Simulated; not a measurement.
**HfNb2F: a trial structure relaxed**

Aim: relax a trial structure of HfNb2F and see where it ends.

Computed with an electronic-structure code (DFT PBE, scalar-relativistic, plane waves, PAW, unless a step's input says otherwise).

1 further run of the same task is left out (set aside as unsound or not needed).

**1. The structure to begin with**

It takes space group P4/mmm (No. 123, tetragonal). The conventional cell has a = 3.532 Å, b = 3.532 Å, c = 4.737 Å, α = 90.00°, β = 90.00°, γ = 90.00°. Around Hf (site symmetry 4/mmm) lie 8 Nb at 2.83 Å. Nb (site symmetry 4mm) has 1 F at 1.04 Å as nearest neighbours. F (site symmetry 4/mmm) is surrounded by 2 Nb at 1.04 Å.

Structure file:

```
CELL_PARAMETERS angstrom
3.53228 0.00000 0.00000
0.00000 3.53228 0.00000
0.00000 0.00000 4.73652
ATOMIC_POSITIONS crystal
Hf 0.50000 0.50000 0.50000
Nb 0.00000 0.00000 0.22000
Nb 0.00000 0.00000 0.78000
F 0.00000 0.00000 0.00000
```

Recipe of the guess: species swapped into a database cell of CsHF2 (P4/mmm, No. 123), with Hf on the Cs sites, F on the H sites and Nb on the F sites. Its size is a rough estimate.

**2. A first look at the guess**

input.yaml reads:

```yaml
crystal:
  lattice:
    - [3.53227654, 0.0, 0.0]
    - [0.0, 3.53227654, 0.0]
    - [0.0, 0.0, 4.73652423]
  atoms:
    - { symbol: Hf, position: [0.5, 0.5, 0.5] }
    - { symbol: Nb, position: [0.0, 0.0, 0.21999975] }
    - { symbol: Nb, position: [0.0, 0.0, 0.78000025] }
    - { symbol: F, position: [0.0, 0.0, 0.0] }
basis:
  ecutwfc: 420
kpoints:
  mp_grid: { grid: [6, 6, 4] }
hamiltonian:
  xc: pbe
scf:
  occupations: { method: gaussian, width: 0.1 }
  lower_state_search: "off"
output:
  forces: true
  stress: true
  eigenvalues: true
```

On the command line:

```
$ dft run input.yaml --threads 1 --pin off --max-ram 2560MiB --backend cpu --events-out ev --progress --plain --runs-dir out
```

Standard output, cut to the lines that bear on the results:

```text
Warning: RAYON_NUM_THREADS=1 ignored (pool sized by the plan → 1); use --threads N
[...]
Pseudopotentials: kind: paw
Pseudopotential: Hf, paw, valence charge 26, recommended cutoff 420 eV (normal), Hf.paw
Pseudopotential: Nb, paw, valence charge 13, recommended cutoff 420 eV (normal), Nb.paw
Pseudopotential: F, paw, valence charge 7, recommended cutoff 420 eV (normal), F.paw
Functional definition: PBE
[...]
Crystal: 4 atoms, lattice volume = 59.098 Å³
Basis set: ecut = 420 eV, 1155 PW (Γ), exchange–correlation on 48×48×64 points (8 copies of the dense FFT grid, shifted against one another)
Bands: 36, of which v1, the nominal top of the filled ones, is band 30 counted from 1 (29 counted from 0)
Symmetry: 16 space group operations
[...]
SCF converged after 11 iterations
Free energy (F): -25518.993417 eV
[...]
E sigma→0 (E₀):  -25518.980741 eV
Entropy (-TS):   -0.025351 eV (-6.338 meV/atom)
Fermi energy:    20.085104 eV
[...]
--- Forces (eV/Å), atoms counted from 1 ---
  atom   1  Hf     0.00000000     0.00000000     0.00000000
  atom   2  Nb     0.00000000     0.00000000   275.99250570
  atom   3  Nb     0.00000000     0.00000000  -275.99250570
  atom   4  F     -0.00000000     0.00000000     0.00000000
[...]
--- Stress (GPa, compression-positive) ---
       10.760077       0.000000       0.000000
        0.000000      10.760077       0.000000
        0.000000       0.000000    1585.122866
  P = ⅓ Tr σ = 535.5477 GPa (5355.477 kbar)
--- Band table (eV; the first three rows and the last of 30) ---
[...]
```

Run time: 1.8 s. Hardware: 1 thread of AMD EPYC 9R45 (Zen 5), shared host; peak memory 0.44 GiB.

The probe gives pressure 535.5 GPa, largest force 275.99 eV/Å, gap on this mesh none (metal). A cheap, loose relaxation comes first.

**3. Rough relaxation on the coarse mesh**

input.yaml: that of step 2 with these lines changed.

```diff
@@ -23 +23,6 @@
   eigenvalues: true
+relax:
+  adjacent_minimum: "off"
+  f_tol: 0.04
+  max_steps: 70
+  cell: { stress_tol: 0.4 }
```

On the command line:

```
$ dft run input.yaml --threads 1 --pin off --max-ram 2560MiB --backend cpu --events-out ev --progress --plain --runs-dir out
```

Standard output:

```text
Warning: RAYON_NUM_THREADS=1 ignored (pool sized by the plan → 1); use --threads N
Engine: dft, x86_64-unknown-linux-gnu
[... 5 set-up lines as earlier in the session ...]
  parameter kappa = 0.804
  parameter beta = 0.06672455060314922
  exchange = pbe_x(kappa = kappa, mu = beta*pi^2/3)
  correlation = pbe_c(beta = beta)
Crystal: 4 atoms, lattice volume = 59.098 Å³
Basis set: ecut = 420 eV, 1155 PW (Γ), exchange–correlation on 48×48×64 points (8 copies of the dense FFT grid, shifted against one another)
Bands: 36, of which v1, the nominal top of the filled ones, is band 30 counted from 1 (29 counted from 0)
[... 1 set-up line as earlier in the session ...]
Space group: P4/mmm (ITA 123), of the structure as read, at distance tolerance 3.9e-5 Å
k-points: 30 of 144
Non-local potential: Hf, projectors of the file, l = 0: 3, l = 1: 2, l = 2: 2, l = 3: 3
Non-local potential: Nb, projectors of the file, l = 0: 3, l = 1: 2, l = 2: 2, l = 3: 1
Non-local potential: F, projectors of the file, l = 0: 2, l = 1: 2, l = 2: 1
PAW form: soft (Blöchl's): semilocal exchange-correlation on the pseudo side does not see the compensation charge
PAW one-centre angular grid: Hf, 590 points (default); XC on 64 Gauss nodes
PAW one-centre angular grid: Nb, 590 points (default); XC on 64 Gauss nodes
PAW one-centre angular grid: F, 110 points (default); XC on 64 Gauss nodes
Initial density: superposition of atomic densities (neutral atoms: chi_scale 0, normalization atom), corrected by the library's trained network
Initial wavefunctions: pseudopotential atomic-orbital guess
Functional: x = pbe(κ = 0.804, μ = 0.2195149727645171), c = pbe(β = 0.06672455060314922)
SCF iter   1: F=—  HF=-25532.621891 eV  |F-HF|=—  |Δ(HF+E_count)|=         —  Δρ=2.48e-1  dr2=6.75e1  ethr=1.77e-3  ⟨swp⟩=5.4  Hψ=5510  notcnv=0  defer=2
preconditioner: auto → LDOS  [metal: Δε(μ)=0.020 eV  Ē_g=14.658 eV  σ=0.100 eV  W_gap=0.11  n_scr=20 (ndim 8)  ℏωp=30.9 eV  f_vac=0.027  D(μ)=5.05/eV (n_scr^D=56)  β→1.0]
SCF iter   2: F=—  HF=-25522.422750 eV  |F-HF|=—  |Δ(HF+E_count)|=    1.02e1  Δρ=1.63e-1  dr2=1.62e1  ethr=1.77e-3  ⟨swp⟩=4.3  Hψ=3430  notcnv=0  defer=41
preconditioner: auto → Kerker (q_TF=auto, 2.728 Å⁻¹)  [metal: Δε(μ)=0.003 eV  Ē_g=16.230 eV  σ=0.100 eV  W_gap=0.02  n_scr=20 (ndim 8)  ℏωp=32.4 eV  f_vac=0.007  D(μ)=3.03/eV (n_scr^D=28)  β→0.5]
SCF iter   3: F=—  HF=-25519.155539 eV  |F-HF|=—  |Δ(HF+E_count)|=    3.27e0  Δρ=5.30e-2  dr2=9.27e-1  ethr=1.77e-3  ⟨swp⟩=3.8  Hψ=2606  notcnv=0  defer=41
SCF iter   4: F=—  HF=-25519.119448 eV  |F-HF|=—  |Δ(HF+E_count)|=   3.61e-2  Δρ=1.44e-2  dr2=1.83e-1  ethr=1.57e-3  ⟨swp⟩=2.4  Hψ=2366  notcnv=0  defer=42
SCF iter   5: F=—  HF=-25518.999796 eV  |F-HF|=—  |Δ(HF+E_count)|=   1.20e-1  Δρ=7.12e-3  dr2=2.30e-2  ethr=3.11e-4  ⟨swp⟩=2.3  Hψ=2036  notcnv=0  defer=42
SCF iter   6: F=—  HF=-25518.993710 eV  |F-HF|=—  |Δ(HF+E_count)|=   6.09e-3  Δρ=2.71e-3  dr2=4.72e-3  ethr=3.90e-5  ⟨swp⟩=2.0  Hψ=1744  notcnv=0  defer=42
SCF iter   7: F=—  HF=-25518.993193 eV  |F-HF|=—  |Δ(HF+E_count)|=   5.17e-4  Δρ=6.88e-4  dr2=3.97e-4  ethr=8.00e-6  ⟨swp⟩=2.1  Hψ=1461  notcnv=0  defer=41
SCF iter   8: F=—  HF=-25518.993178 eV  |F-HF|=—  |Δ(HF+E_count)|=   1.44e-5  Δρ=2.73e-4  dr2=5.56e-5  ethr=6.73e-7  ⟨swp⟩=2.1  Hψ=1841  notcnv=0  defer=41
SCF iter   9: F=—  HF=-25518.993418 eV  |F-HF|=—  |Δ(HF+E_count)|=   2.40e-4  Δρ=1.28e-4  dr2=8.69e-6  ethr=9.43e-8  ⟨swp⟩=2.0  Hψ=1820  notcnv=0  defer=41
SCF iter  10: F=—  HF=-25518.993417 eV  |F-HF|=—  |Δ(HF+E_count)|=   1.40e-6  Δρ=3.48e-5  dr2=7.04e-7  ethr=1.47e-8  ⟨swp⟩=2.0  Hψ=1859  notcnv=0  defer=41
SCF iter  11: F=-25518.993417 eV  HF=-25518.993417 eV  |F-HF|=4.79e-8  |Δ(HF+E_count)|=   1.78e-8  Δρ=1.20e-5  dr2=8.55e-8  ethr=1.69e-10  ⟨swp⟩=11.3  Hψ=5338  notcnv=0
SCF 1 converged in 11 iterations: F = -25518.993417 eV  dr2 = 8.55e-8
relax step   1: F+E_penalty+E_count = -25518.99341656 eV  Δ(F+E_penalty+E_count) = +0.000e0 eV  max|allowed force component| = 2.760e2 eV/Å  Δτ_max = 0.0000 Å  P = +535.548 GPa  Ω = 59.098 Å³  (11 SCF iters, dr2 threshold 1.00e-7 eV, accepted)
[... from here on, the SCF cycles and remarks between the steps are left out ...]
relax step   2: F+E_penalty+E_count = -25594.30481556 eV  Δ(F+E_penalty+E_count) = -7.531e1 eV  max|allowed force component| = 8.561e1 eV/Å  Δτ_max = 0.1951 Å  P = +225.260 GPa  Ω = 60.781 Å³  energy of the carried Pulay correction = -1.603e-2 eV  (10 SCF iters, dr2 threshold 4.00e-7 eV, accepted)
relax step   3: F+E_penalty+E_count = -25611.10527455 eV  Δ(F+E_penalty+E_count) = -1.680e1 eV  max|allowed force component| = 4.750e1 eV/Å  Δτ_max = 0.0558 Å  P = +136.709 GPa  Ω = 64.850 Å³  energy of the carried Pulay correction = -5.299e-2 eV  (8 SCF iters, dr2 threshold 4.00e-7 eV, accepted)
relax step   4: F+E_penalty+E_count = -25622.35395292 eV  Δ(F+E_penalty+E_count) = -1.125e1 eV  max|allowed force component| = 2.090e1 eV/Å  Δτ_max = 0.0820 Å  P = +76.455 GPa  Ω = 69.034 Å³  energy of the carried Pulay correction = -8.855e-2 eV  (8 SCF iters, dr2 threshold 4.00e-7 eV, accepted)
relax step   5: F+E_penalty+E_count = -25627.31184791 eV  Δ(F+E_penalty+E_count) = -4.958e0 eV  max|allowed force component| = 9.133e0 eV/Å  Δτ_max = 0.0610 Å  P = +42.910 GPa  Ω = 73.869 Å³  energy of the carried Pulay correction = -1.269e-1 eV  (8 SCF iters, dr2 threshold 4.00e-7 eV, accepted)
relax step   6: F+E_penalty+E_count = -25629.52362906 eV  Δ(F+E_penalty+E_count) = -2.212e0 eV  max|allowed force component| = 3.220e0 eV/Å  Δτ_max = 0.0457 Å  P = +20.378 GPa  Ω = 79.757 Å³  energy of the carried Pulay correction = -1.700e-1 eV  (8 SCF iters, dr2 threshold 4.00e-7 eV, accepted)
relax step   7: F+E_penalty+E_count = -25630.12336212 eV  Δ(F+E_penalty+E_count) = -5.997e-1 eV  max|allowed force component| = 2.735e-1 eV/Å  Δτ_max = 0.0299 Å  P = +14.331 GPa  Ω = 79.781 Å³  energy of the carried Pulay correction = -1.702e-1 eV  (7 SCF iters, dr2 threshold 4.00e-7 eV, accepted)
relax step   8: F+E_penalty+E_count = -25630.54382406 eV  Δ(F+E_penalty+E_count) = -4.205e-1 eV  max|allowed force component| = 2.228e-1 eV/Å  Δτ_max = 0.0411 Å  P = +3.369 GPa  Ω = 85.292 Å³  energy of the carried Pulay correction = -2.075e-1 eV  (8 SCF iters, dr2 threshold 4.00e-7 eV, accepted)
relax step   9: F+E_penalty+E_count = -25630.86448003 eV  Δ(F+E_penalty+E_count) = -3.207e-1 eV  max|allowed force component| = 3.119e-1 eV/Å  Δτ_max = 0.0488 Å  P = -2.034 GPa  Ω = 86.066 Å³  energy of the carried Pulay correction = -2.125e-1 eV  (8 SCF iters, dr2 threshold 4.00e-7 eV, accepted)
relax step  10: F+E_penalty+E_count = -25631.07425975 eV  Δ(F+E_penalty+E_count) = -2.098e-1 eV  max|allowed force component| = 9.164e-1 eV/Å  Δτ_max = 0.0389 Å  P = -5.216 GPa  Ω = 83.363 Å³  energy of the carried Pulay correction = -1.947e-1 eV  (9 SCF iters, dr2 threshold 4.00e-7 eV, accepted)
relax step  11: F+E_penalty+E_count = -25631.16172193 eV  Δ(F+E_penalty+E_count) = -8.746e-2 eV  max|allowed force component| = 3.513e-1 eV/Å  Δτ_max = 0.0172 Å  P = -1.427 GPa  Ω = 80.464 Å³  energy of the carried Pulay correction = -1.750e-1 eV  (10 SCF iters, dr2 threshold 4.00e-7 eV, accepted)
relax step  12: F+E_penalty+E_count = -25631.16932306 eV  Δ(F+E_penalty+E_count) = -7.601e-3 eV  max|allowed force component| = 9.701e-2 eV/Å  Δτ_max = 0.0044 Å  P = -0.508 GPa  Ω = 80.155 Å³  energy of the carried Pulay correction = -1.728e-1 eV  (6 SCF iters, dr2 threshold 4.00e-7 eV, accepted)
relax step  13: F+E_penalty+E_count = -25631.17172862 eV  Δ(F+E_penalty+E_count) = -2.406e-3 eV  max|allowed force component| = 2.999e-3 eV/Å  Δτ_max = 0.0022 Å  P = +0.008 GPa  Ω = 79.901 Å³  energy of the carried Pulay correction = -1.710e-1 eV  (7 SCF iters, dr2 threshold 4.00e-7 eV, accepted)
relax step  14: F+E_penalty+E_count = -25632.31900413 eV  Δ(F+E_penalty+E_count) = -1.147e0 eV  max|allowed force component| = 2.748e-1 eV/Å  Δτ_max = 0.0000 Å  P = +12.005 GPa  Ω = 79.901 Å³  stress off target by 3.12e1 GPa  SCF on the basis re-selected at this cell (its energy is not comparable with the rows above)  (9 SCF iters)
relax step  15: F+E_penalty+E_count = -25632.70854440 eV  Δ(F+E_penalty+E_count) = -3.895e-1 eV  max|allowed force component| = 3.638e-1 eV/Å  Δτ_max = 0.0230 Å  P = +9.774 GPa  Ω = 79.226 Å³  energy of the carried Pulay correction = +1.111e-3 eV  (7 SCF iters, dr2 threshold 4.00e-7 eV, accepted)
relax step  16: F+E_penalty+E_count = -25632.96948441 eV  Δ(F+E_penalty+E_count) = -2.609e-1 eV  max|allowed force component| = 1.126e-1 eV/Å  Δτ_max = 0.0041 Å  P = +3.448 GPa  Ω = 82.182 Å³  energy of the carried Pulay correction = -2.021e-3 eV  (9 SCF iters, dr2 threshold 4.00e-7 eV, accepted)
relax step  17: F+E_penalty+E_count = -25633.12325228 eV  Δ(F+E_penalty+E_count) = -1.538e-1 eV  max|allowed force component| = 2.507e-1 eV/Å  Δτ_max = 0.0286 Å  P = +0.759 GPa  Ω = 82.647 Å³  energy of the carried Pulay correction = -2.275e-3 eV  (8 SCF iters, dr2 threshold 4.00e-7 eV, accepted)
relax step  18: F+E_penalty+E_count = -25633.21756389 eV  Δ(F+E_penalty+E_count) = -9.431e-2 eV  max|allowed force component| = 1.819e-2 eV/Å  Δτ_max = 0.0395 Å  P = -0.248 GPa  Ω = 81.470 Å³  energy of the carried Pulay correction = -2.785e-4 eV  (7 SCF iters, dr2 threshold 4.00e-7 eV, accepted)
relax step  19: F+E_penalty+E_count = -25633.25844453 eV  Δ(F+E_penalty+E_count) = -4.088e-2 eV  max|allowed force component| = 3.371e-1 eV/Å  Δτ_max = 0.0180 Å  P = +0.495 GPa  Ω = 80.121 Å³  energy of the carried Pulay correction = +1.556e-3 eV  (7 SCF iters, dr2 threshold 4.00e-7 eV, accepted)
relax step  20: F+E_penalty+E_count = -25633.37675785 eV  Δ(F+E_penalty+E_count) = -1.183e-1 eV  max|allowed force component| = 2.611e-1 eV/Å  Δτ_max = 0.0426 Å  P = +0.647 GPa  Ω = 78.404 Å³  energy of the carried Pulay correction = +3.707e-3 eV  (7 SCF iters, dr2 threshold 4.00e-7 eV, accepted)
relax step  21: F+E_penalty+E_count = -25633.41198814 eV  Δ(F+E_penalty+E_count) = -3.523e-2 eV  max|allowed force component| = 2.747e-1 eV/Å  Δτ_max = 0.0466 Å  P = -0.327 GPa  Ω = 76.882 Å³  energy of the carried Pulay correction = +5.415e-3 eV  (7 SCF iters, dr2 threshold 4.00e-7 eV, accepted)
relax step  22: F+E_penalty+E_count = -25633.41328662 eV  Δ(F+E_penalty+E_count) = -1.298e-3 eV  max|allowed force component| = 1.510e-1 eV/Å  Δτ_max = 0.0103 Å  P = +1.044 GPa  Ω = 75.903 Å³  energy of the carried Pulay correction = +6.151e-3 eV  (7 SCF iters, dr2 threshold 4.00e-7 eV, accepted)
relax step  23: F+E_penalty+E_count = -25633.41659623 eV  Δ(F+E_penalty+E_count) = -3.310e-3 eV  max|allowed force component| = 9.827e-3 eV/Å  Δτ_max = 0.0020 Å  P = +0.006 GPa  Ω = 76.673 Å³  energy of the carried Pulay correction = +5.575e-3 eV  (7 SCF iters, dr2 threshold 4.00e-7 eV, accepted)
relax step  24: F+E_penalty+E_count = -25633.54187581 eV  Δ(F+E_penalty+E_count) = -1.253e-1 eV  max|allowed force component| = 4.651e-2 eV/Å  Δτ_max = 0.0000 Å  P = +1.869 GPa  Ω = 76.673 Å³  stress off target by 5.01e0 GPa  SCF on the basis re-selected at this cell (its energy is not comparable with the rows above)  (7 SCF iters)
relax step  25: F+E_penalty+E_count = -25633.58861130 eV  Δ(F+E_penalty+E_count) = -4.674e-2 eV  max|allowed force component| = 3.295e-1 eV/Å  Δτ_max = 0.0125 Å  P = -0.305 GPa  Ω = 76.778 Å³  energy of the carried Pulay correction = +1.885e-4 eV  (7 SCF iters, dr2 threshold 4.00e-7 eV, accepted)
relax step  26: F+E_penalty+E_count = -25633.69689833 eV  Δ(F+E_penalty+E_count) = -1.083e-1 eV  max|allowed force component| = 3.082e-2 eV/Å  Δτ_max = 0.0430 Å  P = +0.341 GPa  Ω = 74.566 Å³  energy of the carried Pulay correction = +3.154e-3 eV  (8 SCF iters, dr2 threshold 4.00e-7 eV, accepted)
relax step  27: F+E_penalty+E_count = -25633.75643144 eV  Δ(F+E_penalty+E_count) = -5.953e-2 eV  max|allowed force component| = 1.354e-1 eV/Å  Δτ_max = 0.0333 Å  P = +1.668 GPa  Ω = 72.189 Å³  energy of the carried Pulay correction = +6.394e-3 eV  (8 SCF iters, dr2 threshold 4.00e-7 eV, accepted)
relax step  28: F+E_penalty+E_count = -25630.84346664 eV  Δ(F+E_penalty+E_count) = +2.913e0 eV  max|allowed force component| = 5.727e0 eV/Å  Δτ_max = 0.1948 Å  P = +28.558 GPa  Ω = 65.149 Å³  energy of the carried Pulay correction = +1.579e-2 eV  (10 SCF iters, dr2 threshold 4.00e-7 eV, rejected (line search))
relax step  29: F+E_penalty+E_count = -25633.76239727 eV  Δ(F+E_penalty+E_count) = -5.966e-3 eV  max|allowed force component| = 3.362e-2 eV/Å  Δτ_max = 0.0003 Å  P = +0.122 GPa  Ω = 72.868 Å³  energy of the carried Pulay correction = +5.636e-3 eV  (12 SCF iters, accepted)
relax step  30: F+E_penalty+E_count = -25633.76269191 eV  Δ(F+E_penalty+E_count) = -2.946e-4 eV  max|allowed force component| = 1.777e-3 eV/Å  Δτ_max = 0.0001 Å  P = +0.001 GPa  Ω = 72.866 Å³  energy of the carried Pulay correction = +5.659e-3 eV  (4 SCF iters, dr2 threshold 4.00e-7 eV, accepted)
relax step  31: F+E_penalty+E_count = -25633.76867454 eV  Δ(F+E_penalty+E_count) = -5.983e-3 eV  max|allowed force component| = 6.072e-3 eV/Å  Δτ_max = 0.0000 Å  P = +0.095 GPa  Ω = 72.866 Å³  stress off target by 5.25e-1 GPa  SCF on the basis re-selected at this cell (its energy is not comparable with the rows above)  (6 SCF iters)
relax step  32: F+E_penalty+E_count = -25633.76956226 eV  Δ(F+E_penalty+E_count) = -8.877e-4 eV  max|allowed force component| = 7.987e-3 eV/Å  Δτ_max = 0.0041 Å  P = +0.064 GPa  Ω = 72.725 Å³  energy of the carried Pulay correction = +2.135e-4 eV  (5 SCF iters, dr2 threshold 4.00e-7 eV, accepted)
relax step  33: F+E_penalty+E_count = -25633.76937511 eV  Δ(F+E_penalty+E_count) = +1.871e-4 eV  max|allowed force component| = 8.323e-3 eV/Å  Δτ_max = 0.0000 Å  P = +0.058 GPa  Ω = 72.725 Å³  stress off target by 1.06e-1 GPa  SCF on the basis re-selected at this cell (its energy is not comparable with the rows above)  (6 SCF iters)
basis re-selected at this cell: Δ(F+E_penalty+E_count) = +1.871e-4 eV, ΔP = -0.006 GPa vs the last step (what re-selecting the basis moved, of the pressure what is left beyond the Pulay correction that the steps carried, after the strain that the cell walked since its last selection, with what the two solves' SCF thresholds leave and, on support functions, any second-order correction that the steps lacked; it is no measure of the basis error at this ecutwfc). The dense FFT grid was sized anew with the basis: this SCF ran on 20×20×64 points, the steps before it on 20×20×60, so part of this shift can come from that change (see relax.cell in the input reference). This SCF's stress stands 1.06e-1 GPa from its target on what of the cell is left free (relax.cell.stress_tol is 4.00e-1 GPa) and its largest allowed force component is 8.32e-3 eV/Å (relax.f_tol is 4.00e-2 eV/Å): within both
SCF converged after 6 iterations
Free energy (F): -25633.769375 eV
Harris-Foulkes:  -25633.769375 eV  (|F-HF|=3.27e-11)
Internal energy: -25633.748411 eV  (E = F + TS)
E sigma→0 (E₀):  -25633.758893 eV
Entropy (-TS):   -0.020964 eV (-5.241 meV/atom)
Fermi energy:    15.501007 eV
--- Per-component energies (eV) ---
  E_band       = -248.563327
  E_kinetic    = 1419.217193
  E_local      = -9729.599673  (includes V_loc(G=0)·N_el)
  E_nonlocal   = -928.971883
  E_hartree    = 4322.498030
  E_xc         = -729.729474
  E_vxc        = -792.677082  (∫ρ·V_xc dr)
  E_paw        = -13276.218577  (= ΣΔE_a)
  E_vpaw       = 1138.469860  (= ΣTr[D̂ρ^β])
  E_aug_tail   = 0.002086  (compensation charges beyond the density's cutoff)
  E_ewald      = -6710.946113
  E_smearing   = -0.020964  (= −TS)
  E_closure    = 0.000000  (closes the sum)
  Σ components = -25633.769375   (vs F -25633.769375, Δ=0.00e0)
--- Forces (eV/Å), atoms counted from 1 ---
  atom   1  Hf     0.00000000     0.00000000     0.00000000
  atom   2  Nb    -0.00000000     0.00000000     0.00832311
  atom   3  Nb     0.00000000     0.00000000    -0.00832311
  atom   4  F      0.00000000    -0.00000000     0.00000000
  max |Σ_I F_I| component: 1.89e-29 eV/Å
--- Stress (GPa, compression-positive) ---
        0.034515       0.000000       0.000000
        0.000000       0.034515       0.000000
        0.000000       0.000000       0.105628
  P = ⅓ Tr σ = 0.0582 GPa (0.582 kbar)
--- Band table (eV; the first three rows and the last of 30) ---
  k-point 0: bands = ["-45.7801", "-39.4496", "-39.4490", "-15.8159", "-15.7415", "-14.9690", "-14.9690", "-14.9623", "-14.9623", "-14.3999", "-13.9642", "-13.9642", "-9.4775", "4.2892", "4.3013", "4.3013", "4.3113", "4.3666", "4.3755", "4.3755", "7.5159", "9.4571", "9.9062", "9.9062", "11.5383", "11.6788", "12.9251", "13.2355", "14.8142", "16.2377", "16.6852", "17.4047", "17.4047", "17.9469", "18.2783", "18.2783"]
[... 3 lines left out ...]
--- Relaxed structure (29 steps of the walk, 28 accepted, 4 SCFs on fresh bases) ---
  F+E_penalty+E_count = -25633.76937511 eV   max|allowed force component| = 8.323e-3 eV/Å   (the final SCF, on the basis selected at the relaxed cell)
  cell:  # Å, volume = 72.7246 Å³
    - [2.841902422186388, -5.315952708351898e-33, 0.0]
    - [-5.839906979400956e-33, 2.8419024221863878, 0.0]
    - [0.0, 0.0, 9.004565441070659]
  atoms:
    - { symbol: Hf, position: [0.5, 0.5, 0.5] }
    - { symbol: Nb, position: [5.127825744422865e-34, 2.1141101645417284e-35, 0.23366505545674313] }
    - { symbol: Nb, position: [6.9344577166024944e-34, -4.4677434947879017e-35, 0.766334944543257] }
    - { symbol: F, position: [1.4523639818348334e-34, 3.1900092888522097e-35, 9.156099450465638e-20] }
```

It took 55 s on 1 thread of AMD EPYC 9R45 (Zen 5), shared host; peak memory 0.48 GiB.

Step by step:

```csv
step,energy from step 1 (eV/cell),largest force component (eV/Å),pressure (GPa),volume (Å³)
1,0.0000,275.9925,535.55,59.10
2,-75.3114,85.6083,225.26,60.78
3,-92.1119,47.4969,136.71,64.85
4,-103.3605,20.9003,76.45,69.03
5,-108.3184,9.1332,42.91,73.87
6,-110.5302,3.2195,20.38,79.76
7,-111.1299,0.2735,14.33,79.78
8,-111.5504,0.2228,3.37,85.29
9,-111.8711,0.3119,-2.03,86.07
10,-112.0808,0.9164,-5.22,83.36
11,-112.1683,0.3513,-1.43,80.46
12,-112.1759,0.0970,-0.51,80.16
13,-112.1783,0.0030,0.01,79.90
14,-113.3256,0.2748,12.00,79.90
15,-113.7151,0.3638,9.77,79.23
16,-113.9761,0.1126,3.45,82.18
17,-114.1298,0.2507,0.76,82.65
18,-114.2241,0.0182,-0.25,81.47
19,-114.2650,0.3371,0.50,80.12
20,-114.3833,0.2611,0.65,78.40
21,-114.4186,0.2747,-0.33,76.88
22,-114.4199,0.1510,1.04,75.90
23,-114.4232,0.0098,0.01,76.67
24,-114.5485,0.0465,1.87,76.67
25,-114.5952,0.3295,-0.30,76.78
26,-114.7035,0.0308,0.34,74.57
27,-114.7630,0.1354,1.67,72.19
28,-111.8500,5.7273,28.56,65.15
29,-114.7690,0.0336,0.12,72.87
30,-114.7693,0.0018,0.00,72.87
31,-114.7753,0.0061,0.09,72.87
32,-114.7761,0.0080,0.06,72.72
33,-114.7760,0.0083,0.06,72.72
```

Step 1 is the start. Steps 14, 24, 31, 33 each repeat the geometry before them on a plane-wave basis chosen anew, so the energy can jump there without any move. Step 28 was tried and not accepted.

|  | before | after | change |
| --- | --- | --- | --- |
| a (Å) | 3.532 | 2.842 | -19.5 % |
| b (Å) | 3.532 | 2.842 | -19.5 % |
| c (Å) | 4.737 | 9.005 | +90.1 % |
| volume (Å³/atom) | 14.77 | 18.18 | +23.1 % |
| shortest distance (Å) | 1.042 | 2.104 | +101.9 % |
| space group (0.01 Å) | P4/mmm | P4/mmm | same |

The run keeps the 16 symmetry operations of the start, so it could not have lowered the symmetry.

(Continued in part 2 of 2.)
